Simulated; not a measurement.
# BN: a line through a two-coordinate scan, part 2 of 2


DFT PBE, scalar-relativistic, plane waves, PAW. Earlier steps stand in the parts before.

### Step 5. The run at (−0.018 Å, −1.33 %)

Input file input.yaml:

```yaml
crystal:
  lattice:
    - [0.0, 1.812081026, 1.7879803484]
    - [1.7879803484, 0.0, 1.7879803484]
    - [1.7879803484, 1.812081026, 0.0]
  atoms:
    - { symbol: B, position: [0.0049666653, -0.0049666653, -0.0049666653] }
    - { symbol: "N", position: [0.7461669414, 0.7538330586, 0.7538330586] }
basis:
  ecutwfc: 520.0
kpoints:
  mp_grid: { grid: [12, 12, 12] }
hamiltonian:
  xc: pbe
  pseudopotentials: { kind: paw, paw: { folder: soft_1 } }
scf:
  occupations: { method: gaussian, width: 0.05 }
output:
  forces: true
  stress: true
  eigenvalues: true
```

Run with:

```console
$ dft run input.yaml --threads 1 --pin off --max-ram 2048MiB --backend cpu --events-out ev --progress --plain --runs-dir out
```

The log of the run, shortened:

```text
Warning: RAYON_NUM_THREADS=1 ignored (pool sized by the plan → 1); use --threads N
[...]
Pseudopotentials: kind: paw
Pseudopotential: B, paw, valence charge 3, recommended cutoff 420 eV (normal), <dir>
Pseudopotential: N, paw, valence charge 5, recommended cutoff 420 eV (normal), <dir>
Functional definition: PBE
[...]
Crystal: 2 atoms, lattice volume = 11.586 Å³
Basis set: ecut = 520 eV, 331 PW (Γ), exchange–correlation on 40×40×40 points (8 copies of the dense FFT grid, shifted against one another)
Bands: 8, of which v1, the nominal top of the filled ones, is band 4 counted from 1 (3 counted from 0)
Symmetry: 2 space group operations
Space group: C2 (ITA 5), of the structure as read, at distance tolerance 2.3e-5 Å
k-points: 476 of 1728 (time reversal used)
[...]
SCF iter   1: F=—  HF=-542.943318 eV  |F-HF|=—  |Δ(HF+E_count)|=         —  Δρ=1.50e-1  dr2=2.09e0  ethr=3.10e-3  ⟨swp⟩=4.3  Hψ=24328  notcnv=0
[...]
SCF iter   7: F=-542.258241 eV  HF=-542.258241 eV  |F-HF|=1.96e-10  |Δ(HF+E_count)|=   1.95e-8  Δρ=2.24e-6  dr2=4.43e-10  ethr=1.24e-10  ⟨swp⟩=1.2  Hψ=11501  notcnv=0
[...]
SCF converged after 7 iterations
Free energy (F): -542.258241 eV
[...]
E sigma→0 (E₀):  -542.258241 eV
Fermi energy:    13.811072 eV
[...]
--- Forces (eV/Å), atoms counted from 1 ---
  atom   1  B      0.79472053     0.00000000     0.00000000
  atom   2  N     -0.79470759     0.00000000     0.00000000
[...]
--- Stress (GPa, compression-positive) ---
       13.476401       0.000000       0.000000
        0.000000       5.115543       1.142928
        0.000000       1.142928      13.641873
  P = ⅓ Tr σ = 10.7446 GPa (107.446 kbar)
--- Band table (eV; the first three rows and the last of 476) ---
  k-point 0: bands = ["-8.9718", "11.1509", "11.5359", "11.7447", "20.1909", "20.3522", "20.6765", "22.1186"]
[...]
```

Wall time 9.1 s (1 thread of Arm Neoverse V1, shared host); peak memory 0.35 GiB.

Energy on the map's scale: 25 meV.

### Step 6. The run at (−0.018 Å, 0.00 %)

Edit input.yaml of step 5 so:

```diff
@@ -2,5 +2,5 @@
   lattice:
-    - [0.0, 1.812081026, 1.7879803484]
-    - [1.7879803484, 0.0, 1.7879803484]
-    - [1.7879803484, 1.812081026, 0.0]
+    - [0.0, 1.812081026, 1.812081026]
+    - [1.812081026, 0.0, 1.812081026]
+    - [1.812081026, 1.812081026, 0.0]
   atoms:
@@ -21 +21,5 @@
   eigenvalues: true
+  write_density: true
+  write_potential: true
+  elf: true
+  volumetric_format: npy
```

Run with:

```console
$ dft run input.yaml --threads 1 --pin off --max-ram 2048MiB --backend cpu --events-out ev --progress --plain --runs-dir out
```

The log of the run, shortened:

```text
[...]
SCF converged after 7 iterations
Free energy (F): -542.271551 eV
[...]
E sigma→0 (E₀):  -542.271551 eV
Fermi energy:    13.407702 eV
[...]
--- Forces (eV/Å), atoms counted from 1 ---
  atom   1  B      0.75090045     0.00000000    -0.00000000
  atom   2  N     -0.75088778    -0.00000000     0.00000000
[...]
--- Stress (GPa, compression-positive) ---
        0.211916       0.000000      -0.000000
        0.000000       0.336167       0.547779
       -0.000000       0.547779       0.336167
  P = ⅓ Tr σ = 0.2947 GPa (2.947 kbar)
--- Band table (eV; the first three rows and the last of 280) ---
  k-point 0: bands = ["-9.0992", "10.7528", "11.0576", "11.3227", "19.6203", "19.8190", "20.0899", "21.2532"]
[...]
```

Wall time 6.5 s (1 thread of Arm Neoverse V1, shared host); peak memory 0.32 GiB.

The maps below are laid out on this run's own conventional cell (a, b, c = 2.563, 2.563, 3.624 Å).

Density in a lattice plane of the grid's cell (edges 2.56 and 3.62 Å, at 0.000 of the third edge), which holds B and N.

Values in e/Å³, 12 rows by 8 columns:
```
0.57 0.88 1.22 1.59 1.83 1.58 1.22 0.89
0.64 0.91 1.63 3.01 3.53 3.03 1.62 0.91
0.40 0.64 1.52 3.19 3.42 3.18 1.51 0.64
0.21 0.37 0.97 2.51 3.39 2.50 0.98 0.37
0.11 0.20 0.50 1.17 1.68 1.17 0.49 0.20
0.09 0.12 0.23 0.42 0.55 0.42 0.23 0.12
0.11 0.12 0.14 0.19 0.22 0.19 0.14 0.12
0.20 0.18 0.14 0.11 0.11 0.11 0.14 0.18
0.38 0.31 0.19 0.11 0.09 0.11 0.19 0.31
0.61 0.48 0.27 0.15 0.11 0.15 0.27 0.48
0.59 0.57 0.43 0.29 0.23 0.29 0.43 0.57
0.31 0.62 0.72 0.63 0.59 0.63 0.73 0.62
```
Columns run along the first of these edges and rows up along the second, over one cell in 8 and 12 even steps from the bottom left corner. Atoms in the plane (fractional): B at (0.00, 1.00), N at (0.50, 0.75).

ELF in the same plane.

Ten even steps from '0' (0.00) to '9' (0.92):
```
0137998888899730
1369999878999963
3579998646899975
3579986313689975
3468874101478864
1346775313577643
0135776656677531
0013577888775310
0002457787754200
0000135666531000
0000012333210000
0000001111100000
0000000000000000
1111000000000111
2221100000001122
3332110000011233
3332211000112233
1122222111222221
0012444444443210
0013677767776310
```
Columns run along the first of these edges and rows up along the second, over one cell in 16 and 20 even steps from the bottom left corner. Atoms in the plane (fractional): B at (0.00, 1.00), N at (0.50, 0.75).

Both are smooth fields of the valence electrons: close to the nuclei they are not physical.

Outside the cores ELF peaks at 0.92 on the B–N line, 0.8 Å from B.

Energy on the map's scale: 12 meV.

### Step 7. Grid point (−0.018 Å, 1.33 %)

Edit input.yaml of step 6 so:

```diff
@@ -2,5 +2,5 @@
   lattice:
-    - [0.0, 1.812081026, 1.812081026]
-    - [1.812081026, 0.0, 1.812081026]
-    - [1.812081026, 1.812081026, 0.0]
+    - [0.0, 1.812081026, 1.8361817036]
+    - [1.8361817036, 0.0, 1.8361817036]
+    - [1.8361817036, 1.812081026, 0.0]
   atoms:
@@ -21,5 +21 @@
   eigenvalues: true
-  write_density: true
-  write_potential: true
-  elf: true
-  volumetric_format: npy
```

Run with:

```console
$ dft run input.yaml --threads 1 --pin off --max-ram 2048MiB --backend cpu --events-out ev --progress --plain --runs-dir out
```

The log of the run, shortened:

```text
Warning: RAYON_NUM_THREADS=1 ignored (pool sized by the plan → 1); use --threads N
[...]
[... 4 set-up lines as earlier in the session ...]
[...]
Crystal: 2 atoms, lattice volume = 12.219 Å³
Basis set: ecut = 520 eV, 331 PW (Γ), exchange–correlation on 40×40×40 points (8 copies of the dense FFT grid, shifted against one another)
Bands: 8, of which v1, the nominal top of the filled ones, is band 4 counted from 1 (3 counted from 0)
[... 2 set-up lines as earlier in the session ...]
k-points: 476 of 1728 (time reversal used)
[...]
SCF iter   1: F=—  HF=-542.865424 eV  |F-HF|=—  |Δ(HF+E_count)|=         —  Δρ=1.39e-1  dr2=1.93e0  ethr=3.10e-3  ⟨swp⟩=4.3  Hψ=24329  notcnv=0
[...]
SCF iter   7: F=-542.260003 eV  HF=-542.260003 eV  |F-HF|=2.81e-10  |Δ(HF+E_count)|=   2.35e-8  Δρ=2.53e-6  dr2=5.89e-10  ethr=1.52e-10  ⟨swp⟩=1.2  Hψ=11501  notcnv=0
[...]
SCF converged after 7 iterations
Free energy (F): -542.260003 eV
[...]
E sigma→0 (E₀):  -542.260003 eV
Fermi energy:    12.915980 eV
[...]
--- Forces (eV/Å), atoms counted from 1 ---
  atom   1  B      0.70775576     0.00000000     0.00000000
  atom   2  N     -0.70774283     0.00000000     0.00000000
[...]
--- Stress (GPa, compression-positive) ---
      -11.686161       0.000000       0.000000
        0.000000      -3.892560       0.001562
        0.000000       0.001562     -11.601190
  P = ⅓ Tr σ = -9.0600 GPa (-90.600 kbar)
--- Band table (eV; the first three rows and the last of 476) ---
  k-point 0: bands = ["-9.2210", "10.3539", "10.5992", "10.9294", "19.0617", "19.3047", "19.5343", "20.4150"]
[...]
```

It took 8.7 s on 1 thread of Arm Neoverse V1, shared host; peak memory 0.36 GiB.

That is 24 meV from the zero.

### Step 8. The run at (−0.018 Å, 4.00 %)

Edit input.yaml of step 7 so:

```diff
@@ -2,5 +2,5 @@
   lattice:
-    - [0.0, 1.812081026, 1.8361817036]
-    - [1.8361817036, 0.0, 1.8361817036]
-    - [1.8361817036, 1.812081026, 0.0]
+    - [0.0, 1.812081026, 1.884564267]
+    - [1.884564267, 0.0, 1.884564267]
+    - [1.884564267, 1.812081026, 0.0]
   atoms:
@@ -21 +21,5 @@
   eigenvalues: true
+  write_density: true
+  write_potential: true
+  elf: true
+  volumetric_format: npy
```

Run with:

```console
$ dft run input.yaml --threads 1 --pin off --max-ram 2048MiB --backend cpu --events-out ev --progress --plain --runs-dir out
```

The log of the run, shortened:

```text
[...]
SCF converged after 6 iterations
Free energy (F): -542.169569 eV
[...]
E sigma→0 (E₀):  -542.169569 eV
Fermi energy:    12.005059 eV
[...]
--- Forces (eV/Å), atoms counted from 1 ---
  atom   1  B      0.62339920     0.00000000     0.00000000
  atom   2  N     -0.62339158     0.00000000     0.00000000
[...]
--- Stress (GPa, compression-positive) ---
      -31.930757       0.000000       0.000000
        0.000000     -10.923743      -0.958743
        0.000000      -0.958743     -31.918936
  P = ⅓ Tr σ = -24.9245 GPa (-249.245 kbar)
--- Band table (eV; the first three rows and the last of 476) ---
  k-point 0: bands = ["-9.4494", "9.5642", "9.7352", "10.2086", "17.9769", "18.3163", "18.5029", "18.8182"]
[...]
```

It took 11 s on 1 thread of Arm Neoverse V1, shared host; peak memory 0.37 GiB.

On the map this point reads 114 meV.

### Step 9. The line in numbers

The summary covers parts 1 to 2.

```
equal normal strain along x and y (%)  step  energy (meV)  slope (meV per %)  pressure (GPa)  band gap on the k-mesh (eV)  largest force on an atom (eV/Å)
                                −4.00     3           136                −64              35                         4.00                             0.88
                                −2.67     4            66                −41              22                         4.08                             0.84
                                −1.33     5            25                −20              11                         4.13                             0.80
                                 0.00     6            12                  0               0                         4.17                             0.75
                                 1.33     7            24                 18              −9                         3.97                             0.71
                                 2.67     –            58                 34             −17                         3.78                             0.67
                                 4.00     8           114                 49             −25                         3.59                             0.62
```

Energies count from the relaxed high-symmetry cell. Rows without a step come from runs not printed here or follow by symmetry. Slopes come from the forces (and the stress, where the cell changes), not from differences of energies.

In words: The lowest point of the line is at 0.00 %, 12 meV from the zero. A fit to energies and slopes at the lowest point and its two neighbours puts the minimum at 0.027 %, with a curvature of about 14 meV per %². The highest point computed, at −4.00 %, lies 124 meV above the lowest. This is one cut through a surface in two coordinates; the map's lowest point lies off it. A rigid map gives upper bounds: relaxing the other coordinates can only lower a point.

The gaps are Kohn-Sham values of a semilocal functional, not quasiparticle or optical gaps. Such gaps usually fall short of the measured ones.
